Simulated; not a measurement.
# Sn: a two-dimensional strain map, part 2 of 3

This session takes Sn and sets out to strain the cell in the xy plane and along z independently.

DFT PBEsol, scalar-relativistic, plane waves, PAW. The steps go on from the part before.

### 12 At p = -0.080, q = -0.040

input.yaml

```yaml
crystal:
  lattice:
    - [-2.7049292189, 2.7049292189, 1.5353299093]
    - [2.7049292189, -2.7049292189, 1.5353299093]
    - [2.7049292189, 2.7049292189, -1.5353299093]
  atoms:
    - { symbol: Sn, position: [0.75, 0.25, 0.5] }
    - { symbol: Sn, position: [0.0, 0.0, 0.0] }
basis:
  ecutwfc: 420
kpoints:
  mp_grid: { grid: [16, 16, 16] }
hamiltonian:
  xc: pbesol
scf:
  occupations: { method: gaussian, width: 0.15 }
output:
  forces: true
  stress: true
  eigenvalues: true
```

Command:

```bash
dft run input.yaml --threads 1 --pin off --max-ram 2560MiB --backend cpu --events-out ev --progress --plain --runs-dir out
```

What it wrote, shortened:

```text
Warning: RAYON_NUM_THREADS=1 ignored (pool sized by the plan → 1); use --threads N
[...]
Pseudopotentials: kind: paw
Pseudopotential: Sn, paw, valence charge 14, recommended cutoff 420 eV (normal), Sn.paw
Functional definition: PBEsol
[...]
Crystal: 2 atoms, lattice volume = 44.934 Å³
Basis set: ecut = 420 eV, 869 PW (Γ), exchange–correlation on 60×60×60 points (8 copies of the dense FFT grid, shifted against one another)
[...]
  atom   2  Sn    -0.00000000    -0.00000000     0.00000000
[...]
--- Stress (GPa, compression-positive) ---
       17.883378       0.000000       0.000000
        0.000000      17.883378       0.000000
       -0.000000      -0.000000      11.647604
  P = ⅓ Tr σ = 15.8048 GPa (158.048 kbar)
--- Band table (eV; the first three rows and the last of 349) ---
  k-point 0: bands = ["-8.3040", "-8.1011", "-8.0599", "-7.9784", "-7.7816", "-7.7816", "-7.7574", "-7.7574", "-7.5838", "-7.4046", "0.9889", "11.1562", "11.3589", "11.3589", "16.5328", "21.2362", "21.2882", "21.2882"]
[...]
```

It took 14 s on 1 thread of Intel Xeon Platinum 8488C (Sapphire Rapids), shared host; peak memory 0.53 GiB.

### 13 Point p = -0.080, q = 0.040

input.yaml, as its differences from that of step 12:

```diff
@@ -2,5 +2,5 @@
   lattice:
-    - [-2.7049292189, 2.7049292189, 1.5353299093]
-    - [2.7049292189, -2.7049292189, 1.5353299093]
-    - [2.7049292189, 2.7049292189, -1.5353299093]
+    - [-2.7049292189, 2.7049292189, 1.6632740685]
+    - [2.7049292189, -2.7049292189, 1.6632740685]
+    - [2.7049292189, 2.7049292189, -1.6632740685]
   atoms:
```

Command:

```bash
dft run input.yaml --threads 1 --pin off --max-ram 2560MiB --backend cpu --events-out ev --progress --plain --runs-dir out
```

What it wrote, shortened:

```text
[...]
SCF converged after 7 iterations
Free energy (F): -11899.323248 eV
[...]
E sigma→0 (E₀):  -11899.319421 eV
Entropy (-TS):   -0.007654 eV (-3.827 meV/atom)
Fermi energy:    12.327270 eV
[...]
--- Forces (eV/Å), atoms counted from 1 ---
  atom   1  Sn    -0.00000000     0.00000000     0.00000000
  atom   2  Sn     0.00000000     0.00000000     0.00000000
[...]
--- Stress (GPa, compression-positive) ---
       12.210872       0.000000      -0.000000
        0.000000      12.210872       0.000000
        0.000000       0.000000       1.831670
  P = ⅓ Tr σ = 8.7511 GPa (87.511 kbar)
--- Band table (eV; the first three rows and the last of 349) ---
  k-point 0: bands = ["-9.5649", "-9.3767", "-9.2665", "-9.1976", "-9.1341", "-9.1341", "-9.0975", "-9.0975", "-8.9094", "-8.7516", "0.2643", "10.3404", "10.5288", "10.5288", "15.5992", "18.1108", "18.1852", "19.7685"]
[...]
```

Run time: 13 s. Hardware: 1 thread of Intel Xeon Platinum 8488C (Sapphire Rapids), shared host; peak memory 0.55 GiB.

### 14 At p = -0.040, q = -0.080

input.yaml, as its differences from that of step 13:

```diff
@@ -2,5 +2,5 @@
   lattice:
-    - [-2.7049292189, 2.7049292189, 1.6632740685]
-    - [2.7049292189, -2.7049292189, 1.6632740685]
-    - [2.7049292189, 2.7049292189, -1.6632740685]
+    - [-2.8225348371, 2.8225348371, 1.4713578298]
+    - [2.8225348371, -2.8225348371, 1.4713578298]
+    - [2.8225348371, 2.8225348371, -1.4713578298]
   atoms:
```

Command:

```bash
dft run input.yaml --threads 1 --pin off --max-ram 2560MiB --backend cpu --events-out ev --progress --plain --runs-dir out
```

What it wrote, shortened:

```text
[...]
SCF converged after 7 iterations
Free energy (F): -11899.355278 eV
[...]
E sigma→0 (E₀):  -11899.350753 eV
Entropy (-TS):   -0.009051 eV (-4.525 meV/atom)
Fermi energy:    12.926097 eV
[...]
--- Forces (eV/Å), atoms counted from 1 ---
  atom   1  Sn    -0.00000000    -0.00000000     0.00000000
  atom   2  Sn    -0.00000000    -0.00000000     0.00000000
[...]
--- Stress (GPa, compression-positive) ---
        9.205804      -0.000000       0.000000
       -0.000000       9.205804       0.000000
        0.000000       0.000000      14.048003
  P = ⅓ Tr σ = 10.8199 GPa (108.199 kbar)
--- Band table (eV; the first three rows and the last of 349) ---
  k-point 0: bands = ["-8.8822", "-8.8320", "-8.7652", "-8.7139", "-8.4347", "-8.4347", "-8.4240", "-8.4240", "-8.3280", "-8.1784", "0.6051", "9.2333", "10.3441", "10.3441", "15.4951", "19.4414", "19.4414", "21.6021"]
[...]
```

Wall time 12 s (1 thread of Intel Xeon Platinum 8488C (Sapphire Rapids), shared host); peak memory 0.54 GiB.

### 15 Point p = -0.040, q = 0.000

input.yaml, as its differences from that of step 14:

```diff
@@ -2,5 +2,5 @@
   lattice:
-    - [-2.8225348371, 2.8225348371, 1.4713578298]
-    - [2.8225348371, -2.8225348371, 1.4713578298]
-    - [2.8225348371, 2.8225348371, -1.4713578298]
+    - [-2.8225348371, 2.8225348371, 1.5993019889]
+    - [2.8225348371, -2.8225348371, 1.5993019889]
+    - [2.8225348371, 2.8225348371, -1.5993019889]
   atoms:
```

Command:

```bash
dft run input.yaml --threads 1 --pin off --max-ram 2560MiB --backend cpu --events-out ev --progress --plain --runs-dir out
```

What it wrote, shortened:

```text
[...]
SCF converged after 7 iterations
Free energy (F): -11899.521498 eV
[...]
E sigma→0 (E₀):  -11899.517273 eV
Entropy (-TS):   -0.008451 eV (-4.225 meV/atom)
Fermi energy:    11.579644 eV
[...]
--- Forces (eV/Å), atoms counted from 1 ---
  atom   1  Sn    -0.00000000     0.00000000     0.00000000
  atom   2  Sn     0.00000000     0.00000000     0.00000000
[...]
--- Stress (GPa, compression-positive) ---
        4.829513       0.000000      -0.000000
        0.000000       4.829513      -0.000000
        0.000000       0.000000       1.213046
  P = ⅓ Tr σ = 3.6240 GPa (36.240 kbar)
--- Band table (eV; the first three rows and the last of 349) ---
  k-point 0: bands = ["-10.1490", "-9.9937", "-9.9857", "-9.9211", "-9.7884", "-9.7884", "-9.7707", "-9.7707", "-9.6455", "-9.5125", "-0.0809", "8.5146", "9.5592", "9.5592", "14.5587", "18.2266", "18.3118", "18.4126"]
[...]
```

Run time: 13 s. Hardware: 1 thread of Intel Xeon Platinum 8488C (Sapphire Rapids), shared host; peak memory 0.55 GiB.

### 16 p = -0.040, q = 0.080

input.yaml, as its differences from that of step 15:

```diff
@@ -2,5 +2,5 @@
   lattice:
-    - [-2.8225348371, 2.8225348371, 1.5993019889]
-    - [2.8225348371, -2.8225348371, 1.5993019889]
-    - [2.8225348371, 2.8225348371, -1.5993019889]
+    - [-2.8225348371, 2.8225348371, 1.727246148]
+    - [2.8225348371, -2.8225348371, 1.727246148]
+    - [2.8225348371, 2.8225348371, -1.727246148]
   atoms:
```

Command:

```bash
dft run input.yaml --threads 1 --pin off --max-ram 2560MiB --backend cpu --events-out ev --progress --plain --runs-dir out
```

What it wrote, shortened:

```text
Warning: RAYON_NUM_THREADS=1 ignored (pool sized by the plan → 1); use --threads N
[...]
[... 3 set-up lines as earlier in the session ...]
[...]
Crystal: 2 atoms, lattice volume = 55.042 Å³
Basis set: ecut = 420 eV, 1053 PW (Γ), exchange–correlation on 60×60×60 points (8 copies of the dense FFT grid, shifted against one another)
[...]
  atom   2  Sn    -0.00000000    -0.00000000     0.00000000
[...]
--- Stress (GPa, compression-positive) ---
        1.551613       0.000000      -0.000000
        0.000000       1.551613       0.000000
        0.000000      -0.000000      -3.647384
  P = ⅓ Tr σ = -0.1814 GPa (-1.814 kbar)
--- Band table (eV; the first three rows and the last of 349) ---
  k-point 0: bands = ["-11.2506", "-11.1073", "-11.0538", "-10.9998", "-10.9560", "-10.9560", "-10.9298", "-10.9298", "-10.7915", "-10.6733", "-0.7073", "7.7956", "8.8379", "8.8379", "13.7693", "15.5444", "15.6307", "17.0970"]
[...]
```

It took 16 s on 1 thread of Intel Xeon Platinum 8488C (Sapphire Rapids), shared host; peak memory 0.57 GiB.

### 17 p = 0.000, q = -0.040

input.yaml, as its differences from that of step 16:

```diff
@@ -2,5 +2,5 @@
   lattice:
-    - [-2.8225348371, 2.8225348371, 1.727246148]
-    - [2.8225348371, -2.8225348371, 1.727246148]
-    - [2.8225348371, 2.8225348371, -1.727246148]
+    - [-2.9401404553, 2.9401404553, 1.5353299093]
+    - [2.9401404553, -2.9401404553, 1.5353299093]
+    - [2.9401404553, 2.9401404553, -1.5353299093]
   atoms:
```

Command:

```bash
dft run input.yaml --threads 1 --pin off --max-ram 2560MiB --backend cpu --events-out ev --progress --plain --runs-dir out
```

What it wrote, shortened:

```text
[...]
SCF converged after 7 iterations
Free energy (F): -11899.559403 eV
[...]
E sigma→0 (E₀):  -11899.554327 eV
Entropy (-TS):   -0.010152 eV (-5.076 meV/atom)
Fermi energy:    10.880731 eV
[...]
--- Forces (eV/Å), atoms counted from 1 ---
  atom   1  Sn    -0.00000000     0.00000000     0.00000000
  atom   2  Sn    -0.00000000     0.00000000     0.00000000
[...]
--- Stress (GPa, compression-positive) ---
       -0.157775       0.000000       0.000000
        0.000000      -0.157775       0.000000
       -0.000000       0.000000       2.691262
  P = ⅓ Tr σ = 0.7919 GPa (7.919 kbar)
--- Band table (eV; the first three rows and the last of 349) ---
  k-point 0: bands = ["-10.6758", "-10.6416", "-10.5878", "-10.5490", "-10.3655", "-10.3655", "-10.3575", "-10.3575", "-10.2899", "-10.1799", "-0.4085", "6.8854", "8.7134", "8.7134", "13.6838", "16.8574", "16.8574", "18.5700"]
[...]
```

Wall time 12 s (1 thread of Intel Xeon Platinum 8488C (Sapphire Rapids), shared host); peak memory 0.56 GiB.

### 18 At p = 0.000, q = 0.040

input.yaml, as its differences from that of step 17:

```diff
@@ -2,5 +2,5 @@
   lattice:
-    - [-2.9401404553, 2.9401404553, 1.5353299093]
-    - [2.9401404553, -2.9401404553, 1.5353299093]
-    - [2.9401404553, 2.9401404553, -1.5353299093]
+    - [-2.9401404553, 2.9401404553, 1.6632740685]
+    - [2.9401404553, -2.9401404553, 1.6632740685]
+    - [2.9401404553, 2.9401404553, -1.6632740685]
   atoms:
```

Command:

```bash
dft run input.yaml --threads 1 --pin off --max-ram 2560MiB --backend cpu --events-out ev --progress --plain --runs-dir out
```

What it wrote, shortened:

```text
[...]
SCF converged after 6 iterations
Free energy (F): -11899.518193 eV
[...]
E sigma→0 (E₀):  -11899.513066 eV
Entropy (-TS):   -0.010254 eV (-5.127 meV/atom)
Fermi energy:    9.744635 eV
[...]
--- Forces (eV/Å), atoms counted from 1 ---
  atom   1  Sn    -0.00000000     0.00000000     0.00000000
  atom   2  Sn     0.00000000     0.00000000     0.00000000
[...]
--- Stress (GPa, compression-positive) ---
       -2.394499       0.000000       0.000000
        0.000000      -2.394499      -0.000000
        0.000000       0.000000      -4.362480
  P = ⅓ Tr σ = -3.0505 GPa (-30.505 kbar)
--- Band table (eV; the first three rows and the last of 349) ---
  k-point 0: bands = ["-11.7795", "-11.6738", "-11.6629", "-11.6237", "-11.5335", "-11.5335", "-11.5206", "-11.5206", "-11.4280", "-11.3294", "-0.9980", "6.2622", "8.0334", "8.0334", "12.8921", "15.6561", "15.7438", "15.9182"]
[...]
```

Wall time 15 s (1 thread of Intel Xeon Platinum 8488C (Sapphire Rapids), shared host); peak memory 0.58 GiB.

### 19 p = 0.040, q = -0.080

input.yaml, as its differences from that of step 18:

```diff
@@ -2,5 +2,5 @@
   lattice:
-    - [-2.9401404553, 2.9401404553, 1.6632740685]
-    - [2.9401404553, -2.9401404553, 1.6632740685]
-    - [2.9401404553, 2.9401404553, -1.6632740685]
+    - [-3.0577460735, 3.0577460735, 1.4713578298]
+    - [3.0577460735, -3.0577460735, 1.4713578298]
+    - [3.0577460735, 3.0577460735, -1.4713578298]
   atoms:
```

Command:

```bash
dft run input.yaml --threads 1 --pin off --max-ram 2560MiB --backend cpu --events-out ev --progress --plain --runs-dir out
```

What it wrote, shortened:

```text
[...]
SCF converged after 7 iterations
Free energy (F): -11899.447885 eV
[...]
E sigma→0 (E₀):  -11899.441512 eV
Entropy (-TS):   -0.012746 eV (-6.373 meV/atom)
Fermi energy:    10.362567 eV
[...]
--- Forces (eV/Å), atoms counted from 1 ---
  atom   1  Sn    -0.00000000    -0.00000000     0.00000000
  atom   2  Sn     0.00000000    -0.00000000     0.00000000
[...]
--- Stress (GPa, compression-positive) ---
       -3.083024       0.000000      -0.000000
        0.000000      -3.083024       0.000000
        0.000000      -0.000000       6.033500
  P = ⅓ Tr σ = -0.0442 GPa (-0.442 kbar)
--- Band table (eV; the first three rows and the last of 349) ---
  k-point 0: bands = ["-11.2551", "-11.2138", "-11.1495", "-11.0466", "-10.8685", "-10.8685", "-10.8651", "-10.8651", "-10.8537", "-10.7639", "-0.7305", "5.4217", "7.9701", "7.9701", "12.9481", "15.3460", "15.3460", "18.6156"]
[...]
```

Run time: 16 s. Hardware: 1 thread of Intel Xeon Platinum 8488C (Sapphire Rapids), shared host; peak memory 0.57 GiB.

### 20 At p = 0.040, q = 0.000

input.yaml

```yaml
crystal:
  lattice:
    - [-3.0577460735, 3.0577460735, 1.5993019889]
    - [3.0577460735, -3.0577460735, 1.5993019889]
    - [3.0577460735, 3.0577460735, -1.5993019889]
  atoms:
    - { symbol: Sn, position: [0.75, 0.25, 0.5] }
    - { symbol: Sn, position: [0.0, 0.0, 0.0] }
basis:
  ecutwfc: 420
kpoints:
  mp_grid: { grid: [16, 16, 16] }
hamiltonian:
  xc: pbesol
scf:
  occupations: { method: gaussian, width: 0.15 }
output:
  forces: true
  stress: true
  eigenvalues: true
  write_density: true
  write_potential: true
  elf: true
  volumetric_format: npy
```

Command:

```bash
dft run input.yaml --threads 1 --pin off --max-ram 2560MiB --backend cpu --events-out ev --progress --plain --runs-dir out
```

What it wrote, shortened:

```text
[...]
SCF converged after 6 iterations
Free energy (F): -11899.467176 eV
[...]
E sigma→0 (E₀):  -11899.461439 eV
Entropy (-TS):   -0.011474 eV (-5.737 meV/atom)
Fermi energy:    9.152100 eV
[...]
--- Forces (eV/Å), atoms counted from 1 ---
  atom   1  Sn     0.00000000    -0.00000000     0.00000000
  atom   2  Sn     0.00000000    -0.00000000     0.00000000
[...]
--- Stress (GPa, compression-positive) ---
       -5.131710      -0.000000      -0.000000
       -0.000000      -5.131710       0.000000
        0.000000      -0.000000      -3.473115
  P = ⅓ Tr σ = -4.5788 GPa (-45.788 kbar)
--- Band table (eV; the first three rows and the last of 349) ---
  k-point 0: bands = ["-12.2581", "-12.2342", "-12.1920", "-12.1641", "-12.0427", "-12.0427", "-12.0367", "-12.0367", "-11.9896", "-11.9086", "-1.2807", "4.8845", "7.3239", "7.3239", "12.1469", "14.5988", "14.5988", "15.9674"]
[...]
```

Run time: 21 s. Hardware: 1 thread of Intel Xeon Platinum 8488C (Sapphire Rapids), shared host; peak memory 0.58 GiB.

The maps below are laid out on this run's own conventional cell (a, b, c = 6.115, 6.115, 3.199 Å).

Density in a lattice plane of the grid's cell (edges 6.12 and 3.20 Å, at 0.000 of the third edge), which holds Sn.

Ten even steps from ' ' (0.08 e/Å³) to '@' (16.56 e/Å³):
```
**==::              ..::--::..              ::==
....                ::**%%**::                ..
                    ::**%%**::                  
                    ..::--::..                  
                                                
                                                
                                                
....                                          ..
**==::                                      ::==
@@##--                                      --##
```
Columns run along the first of these edges and rows up along the second, over one cell in 24 and 10 even steps from the bottom left corner. Atoms in the plane (fractional): Sn at (0.50, 0.75), Sn at (0.00, 0.00).

ELF in the same plane.

Ten even steps from '0' (0.00) to '9' (0.51):
```
003668997642124679986630
345679986520002568997654
666788876520002567888766
777766676642124667666777
887644456666566665444678
777653345666666654335677
666664334678887643346666
346666555678887655566664
003667777776667777776630
001568998666566689986510
```
Columns run along the first of these edges and rows up along the second, over one cell in 24 and 10 even steps from the bottom left corner. Atoms in the plane (fractional): Sn at (0.50, 0.75), Sn at (0.00, 0.00).

Both are smooth fields of the valence electrons: close to the nuclei they are not physical.

Maxima of ELF outside the ion cores: 0.51 on the Sn–Sn line, 1.6 Å from Sn.

[end of part 2 of 3]
